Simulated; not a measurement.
# SiC: optics and band edges, part 3 of 3

Aim: levels on a fine mesh, and what follows from them: optical spectra of independent particles, band edges or the Fermi surface. Runs: cell and atoms relaxed (PAW); reference run (PAW); unstrained (PAW); all lengths changed by -0.5 % (PAW); all lengths changed by +0.5 % (PAW); z strained by -0.5 %, x and y held (PAW); z strained by +0.5 %, x and y held (PAW); equal xy, yz and zx engineering shears of -0.5 % (PAW); equal xy, yz and zx engineering shears of +0.5 % (PAW).

DFT r²SCAN.

### Step 7. All lengths changed by -0.5 %, PAW

Input file input.yaml:

```yaml
crystal:
  lattice:
    - [3.05995960659, 0.0, 0.0]
    - [-1.52997980329, 2.65000275386, 0.0]
    - [0.0, 0.0, 5.02297573772]
  atoms:
    - { symbol: Si, position: [0.333333333333, 0.666666666667, 0.004598592983] }
    - { symbol: Si, position: [0.666666666667, 0.333333333333, 0.504598592983] }
    - { symbol: C, position: [0.333333333333, 0.666666666667, 0.380401407017] }
    - { symbol: C, position: [0.666666666667, 0.333333333333, 0.880401407017] }
kpoints:
  mp_grid: { grid: [8, 8, 6] }
scf:
  occupations: { method: fixed }
  convergence: { dr2_threshold: 1.0e-10 }
hamiltonian:
  xc: r2scan
  pseudopotentials: { kind: paw }
output:
  forces: true
  stress: true
  eigenstates:
    kpoints:
      - [0.0, 0.0, 0.0]
      - [-0.666666667, 0.333333333, 0.0]
      - [0.5, -0.5, 0.0]
      - [0.0, 0.5, 0.0]
      - [0.5, 0.0, 0.0]
      - [0.500000002, -0.500000002, -0.364304364]
      - [0.0, 0.500000002, -0.364304364]
      - [0.500000002, 0.0, -0.364304364]
      - [0.0, 0.0, -0.5]
      - [-0.5, 0.0, -0.5]
      - [-0.5, 0.5, -0.5]
      - [0.0, -0.5, -0.5]
relax:
  f_tol: 0.002
  max_steps: 30
```

Started as:

```console
> dft run input.yaml --threads 2 --pin off --max-ram 6144MiB --backend cpu --events-out ev --progress --plain --runs-dir out
```

The log of the run, shortened:

```text
[...]
Pseudopotentials: kind: paw
Pseudopotential: Si, paw, valence charge 4, recommended cutoff 500 eV (meta_gga), Si.paw
Pseudopotential: C, paw, valence charge 4, recommended cutoff 500 eV (meta_gga), C.paw
Functional definition: r2SCAN
[...]
Crystal: 4 atoms, lattice volume = 40.731 Å³
Basis set: ecut = 500 eV, 1039 PW (Γ), exchange–correlation on 96×96×160 points (64 copies of the dense FFT grid, shifted against one another)
[...]
  F+E_penalty+E_count = -1782.64411450 eV   max|allowed force component| = 1.882e-3 eV/Å
  atoms:
    - { symbol: Si, position: [0.3333333333333333, 0.6666666666666667, 0.004598592982999999] }
    - { symbol: Si, position: [0.6666666666666667, 0.33333333333333337, 0.5045985929829999] }
    - { symbol: C, position: [0.3333333333333333, 0.6666666666666667, 0.3804014070169999] }
    - { symbol: C, position: [0.6666666666666667, 0.33333333333333337, 0.8804014070169998] }
```

It took 6.8 s on 2 threads of Arm Neoverse V1, shared host; peak memory 0.43 GiB.

Gap on the 8×8×6 mesh: 2.8911 eV.

### Step 8. All lengths changed by +0.5 %, PAW

input.yaml, as its differences from that of step 7:

```diff
@@ -2,5 +2,5 @@
   lattice:
-    - [3.05995960659, 0.0, 0.0]
-    - [-1.52997980329, 2.65000275386, 0.0]
-    - [0.0, 0.0, 5.02297573772]
+    - [3.09071296947, 0.0, 0.0]
+    - [-1.54535648473, 2.67663594737, 0.0]
+    - [0.0, 0.0, 5.07345790594]
   atoms:
```

Started as:

```console
> dft run input.yaml --threads 2 --pin off --max-ram 6144MiB --backend cpu --events-out ev --progress --plain --runs-dir out
```

The log of the run, shortened:

```text
[...]
[... 4 set-up lines as earlier in the session ...]
[...]
Crystal: 4 atoms, lattice volume = 41.971 Å³
Basis set: ecut = 500 eV, 1099 PW (Γ), exchange–correlation on 96×96×160 points (64 copies of the dense FFT grid, shifted against one another)
[...]
  F+E_penalty+E_count = -1782.64429791 eV   max|allowed force component| = 7.243e-6 eV/Å
  atoms:
    - { symbol: Si, position: [0.33333333333333337, 0.6666666666666666, 0.004580707885490773] }
    - { symbol: Si, position: [0.6666666666666667, 0.3333333333333333, 0.5045807078854907] }
    - { symbol: C, position: [0.33333333333333337, 0.6666666666666666, 0.3804192921145092] }
    - { symbol: C, position: [0.6666666666666667, 0.3333333333333333, 0.8804192921145092] }
```

It took 9.9 s on 2 threads of Arm Neoverse V1, shared host; peak memory 0.44 GiB.

Gap on the 8×8×6 mesh: 2.9273 eV.

### Step 9. Z strained by -0.5 %, x and y held, PAW

input.yaml, as its differences from that of step 8:

```diff
@@ -2,5 +2,5 @@
   lattice:
-    - [3.09071296947, 0.0, 0.0]
-    - [-1.54535648473, 2.67663594737, 0.0]
-    - [0.0, 0.0, 5.07345790594]
+    - [3.07533628803, 0.0, 0.0]
+    - [-1.53766814401, 2.66331935061, 0.0]
+    - [0.0, 0.0, 5.02297573772]
   atoms:
```

Started as:

```console
> dft run input.yaml --threads 2 --pin off --max-ram 6144MiB --backend cpu --events-out ev --progress --plain --runs-dir out
```

The log of the run, shortened:

```text
[...]
[... 4 set-up lines as earlier in the session ...]
[...]
Crystal: 4 atoms, lattice volume = 41.141 Å³
Basis set: ecut = 500 eV, 1087 PW (Γ), exchange–correlation on 96×96×160 points (64 copies of the dense FFT grid, shifted against one another)
[...]
  F+E_penalty+E_count = -1782.64897481 eV   max|allowed force component| = 1.344e-4 eV/Å
  atoms:
    - { symbol: Si, position: [0.33333333333333337, 0.6666666666666669, 0.00434897163181946] }
    - { symbol: Si, position: [0.6666666666666667, 0.3333333333333334, 0.5043489716318194] }
    - { symbol: C, position: [0.33333333333333337, 0.6666666666666669, 0.3806510283681805] }
    - { symbol: C, position: [0.6666666666666667, 0.3333333333333334, 0.8806510283681803] }
```

Run time: 10 s. Hardware: 2 threads of Arm Neoverse V1, shared host; peak memory 0.44 GiB.

Gap on the 8×8×6 mesh: 2.9398 eV.

### Step 10. Z strained by +0.5 %, x and y held, PAW

input.yaml, as its differences from that of step 9:

```diff
@@ -4,3 +4,3 @@
     - [-1.53766814401, 2.66331935061, 0.0]
-    - [0.0, 0.0, 5.02297573772]
+    - [0.0, 0.0, 5.07345790594]
   atoms:
```

Started as:

```console
> dft run input.yaml --threads 2 --pin off --max-ram 6144MiB --backend cpu --events-out ev --progress --plain --runs-dir out
```

The log of the run, shortened:

```text
[...]
[... 4 set-up lines as earlier in the session ...]
[...]
Crystal: 4 atoms, lattice volume = 41.555 Å³
Basis set: ecut = 500 eV, 1099 PW (Γ), exchange–correlation on 96×96×160 points (64 copies of the dense FFT grid, shifted against one another)
[...]
  F+E_penalty+E_count = -1782.64896611 eV   max|allowed force component| = 1.027e-4 eV/Å
  atoms:
    - { symbol: Si, position: [0.33333333333333337, 0.6666666666666669, 0.004819514547142276] }
    - { symbol: Si, position: [0.6666666666666669, 0.3333333333333334, 0.5048195145471424] }
    - { symbol: C, position: [0.33333333333333337, 0.6666666666666669, 0.3801804854528577] }
    - { symbol: C, position: [0.6666666666666669, 0.3333333333333334, 0.8801804854528579] }
```

It took 10 s on 2 threads of Arm Neoverse V1, shared host; peak memory 0.44 GiB.

Gap on the 8×8×6 mesh: 2.8796 eV.

### Step 11. Equal xy, yz and zx engineering shears of -0.5 %, PAW

input.yaml, as its differences from that of step 10:

```diff
@@ -2,5 +2,5 @@
   lattice:
-    - [3.07533628803, 0.0, 0.0]
-    - [-1.53766814401, 2.66331935061, 0.0]
-    - [0.0, 0.0, 5.07345790594]
+    - [3.07533628803, -0.00768834072, -0.00768834072]
+    - [-1.54432644239, 2.66716352097, -0.00281412802]
+    - [-0.01262054205, -0.01262054205, 5.04821682183]
   atoms:
```

Started as:

```console
> dft run input.yaml --threads 2 --pin off --max-ram 6144MiB --backend cpu --events-out ev --progress --plain --runs-dir out
```

The log of the run, shortened:

```text
[...]
[... 4 set-up lines as earlier in the session ...]
[...]
Crystal: 4 atoms, lattice volume = 41.347 Å³
Basis set: ecut = 500 eV, 1085 PW (Γ), exchange–correlation on 96×96×160 points (64 copies of the dense FFT grid, shifted against one another)
[...]
  F+E_penalty+E_count = -1782.64907538 eV   max|allowed force component| = 1.115e-4 eV/Å
  atoms:
    - { symbol: Si, position: [0.3337453377755838, 0.6669285923892189, 0.004598280676600234] }
    - { symbol: Si, position: [0.6669694659880642, 0.3335946822048708, 0.5045958773901648] }
    - { symbol: C, position: [0.3336980579076649, 0.6664111609943933, 0.38040577054206354] }
    - { symbol: C, position: [0.6655871383286875, 0.33306556441151763, 0.880400071391172] }
```

Wall time 53 s (2 threads of Arm Neoverse V1, shared host); peak memory 0.59 GiB.

Gap on the 8×8×6 mesh: 2.8726 eV.

### Step 12. Equal xy, yz and zx engineering shears of +0.5 %, PAW

input.yaml, as its differences from that of step 11:

```diff
@@ -2,5 +2,5 @@
   lattice:
-    - [3.07533628803, -0.00768834072, -0.00768834072]
-    - [-1.54432644239, 2.66716352097, -0.00281412802]
-    - [-0.01262054205, -0.01262054205, 5.04821682183]
+    - [3.07533628803, 0.00768834072, 0.00768834072]
+    - [-1.53100984564, 2.65947518025, 0.00281412802]
+    - [0.01262054205, 0.01262054205, 5.04821682183]
   atoms:
```

Started as:

```console
> dft run input.yaml --threads 2 --pin off --max-ram 6144MiB --backend cpu --events-out ev --progress --plain --runs-dir out
```

The log of the run, shortened:

```text
[...]
[... 4 set-up lines as earlier in the session ...]
[...]
Crystal: 4 atoms, lattice volume = 41.347 Å³
Basis set: ecut = 500 eV, 1087 PW (Γ), exchange–correlation on 96×96×160 points (64 copies of the dense FFT grid, shifted against one another)
[...]
  F+E_penalty+E_count = -1782.64906640 eV   max|allowed force component| = 1.416e-4 eV/Å
  atoms:
    - { symbol: Si, position: [0.33292097888073163, 0.6664107947058765, 0.004598290893938878] }
    - { symbol: Si, position: [0.6663786194941418, 0.3330764696024371, 0.5045958848502746] }
    - { symbol: C, position: [0.3330000018986073, 0.6669289762618043, 0.38040578104656225] }
    - { symbol: C, position: [0.6677003997265196, 0.3335837594298826, 0.8804000432092243] }
```

Run time: 54 s. Hardware: 2 threads of Arm Neoverse V1, shared host; peak memory 0.59 GiB.

Gap on the 8×8×6 mesh: 2.8789 eV.

### Step 13. All runs together

| run | mesh | gap (eV) | direct gap (eV) | ε∞ (xx) |
| --- | --- | --- | --- | --- |
| reference run, PAW | 12×12×8 | 2.652 | 4.476 | 6.50 |

Deformation potentials: slopes of each set's centre against the top valence set, and in brackets the rate at which a degenerate set splits.

| point | side | bands | level (eV) | d/d ln V (eV) | d/d εzz (eV) | d/d shear (eV) |
| --- | --- | --- | --- | --- | --- | --- |
| Γ | valence | 2 | 0.00 | 0.00 | 0.00 | 0.00 (8.45) |
| Γ | conduction | 1 | 5.36 | -9.02 | 5.19 | -0.13 |
| K | valence | 1 | -3.98 | 3.22 | -4.25 | -0.21 |
| K | conduction | 1 | 2.65 | 1.51 | -5.91 | -0.13 |
| M | valence | 1 | -1.25 | 0.30 | -2.46 | -7.61 |
| M | conduction | 1 | 3.22 | -2.04 | 3.62 | -11.67 |
| M | valence | 1 | -1.25 | 0.30 | -2.46 | -0.13 |
| M | conduction | 1 | 3.22 | -2.04 | 3.62 | -0.13 |
| M | valence | 1 | -1.25 | 0.30 | -2.46 | 7.36 |
| M | conduction | 1 | 3.22 | -2.04 | 3.62 | 11.41 |
| (0.50, -0.50, -0.36) | conduction | 1 | 3.40 | -2.21 | -10.50 | -2.86 |
| (0.00, 0.50, -0.36) | conduction | 1 | 3.40 | -2.21 | -10.50 | -0.13 |
| (0.50, 0.00, -0.36) | conduction | 1 | 3.40 | -2.21 | -10.50 | 2.60 |
| A | conduction | 2 | 6.49 | -9.21 | 0.63 | -0.14 (0.75) |
| L | conduction | 2 | 3.71 | -2.49 | -8.28 | 4.42 (10.43) |
| L | conduction | 2 | 3.71 | -2.49 | -8.28 | -4.69 (2.80) |

### Step 14. Outcome

The summary covers parts 1 to 3.

| quantity | value |
| --- | --- |
| gap (PAW) | 2.65 eV |
| least direct gap | 4.48 eV |
| ε∞ (xx, yy, zz) | 6.50, 6.50, 6.82 |
| strongest local maximum of Im εxx | 7.2 eV |
| peak of the loss function along x | 22.6 eV |
| volume deformation potential of the gap to K | 1.51 eV |

What this shows: The gap is 2.65 eV, indirect; absorption without phonons starts at 4.48 eV. It is a Kohn-Sham gap, and the spectra are not shifted. The spectra hold no excitons and no local fields. The gap to K widens as the cell expands, by 15 meV for each per cent of volume. Cautions: frozen-core PAW files fitted under PBE, their cores solved anew for the functional of the run; semilocal gaps are low, and what follows the gap (onsets, screening, light masses) shifts with it.
